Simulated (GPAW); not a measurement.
Runs of GPAW 26.7.0 on AuCl. It takes space group Cm (No. 8, monoclinic). Conventional cell: a = 7.629 Å, b = 4.497 Å, c = 5.358 Å, α = 90.00°, β = 132.76°, γ = 90.00°. Au (site symmetry m) has 2 Cl at 2.34 Å as nearest neighbours. Around Cl (site symmetry m) lie 2 Au at 2.34 Å. The cell comes from a database or a generator and needn't be the stable form of this composition.

```csv
level,potentials or basis,smearing,gap on the mesh (eV),pressure (GPa),largest force (eV/Å)
RPBE,"the program's PAW data sets (release 1.2.1) made for this functional, pw",gaussian 0.02 eV,1.36,2.0,0.12
PBEsol,"PAW data sets generated in the run's folder for this functional, pw",gaussian 0.1 eV,1.22,(a),(b)
PBE,"GPAW PAW data sets (gpaw-data 1.2.1), pw",gaussian 0.05 eV,1.27,0.3,0.10
PBE,"GPAW PAW data sets (gpaw-data 1.2.1), pw",fermi-dirac 0.05 eV,1.27,0.3,0.10
```

Alike in all rows: task single point; no spin polarisation; cell as given; k mesh 8 × 8 × 7; cutoff (eV) 600.

Problem. Fill in the values left out.

Solution. (a) -1.8; (b) 0.03.

Caveats: with these Cu and Au data sets, volumes or pressures lay over 1.5 % or 2 GPa off other programs in two to four cells of ten; spin-orbit coupling is left out, which moves the levels of the heavy elements; an odd mesh through Γ misses points on the zone boundary, where band edges often lie; this functional lacks dispersion, which binds the layers, so the pressure and a relaxed spacing across them are unreliable.

A k mesh can miss the band edges, and the runs leave out spin-orbit coupling on Au.

Wall time of the runs with 2 atoms in the input: RPBE single point, 90 s; PBE single point (2 runs), 89 s to 1.7 min each; PBEsol single point, 1.7 min. They ran on one thread of Arm Neoverse V2 or Intel Xeon Platinum 8375C (Ice Lake). The times give a sense of scale, and aren't a controlled comparison. The hosts were shared, so the times are rough.
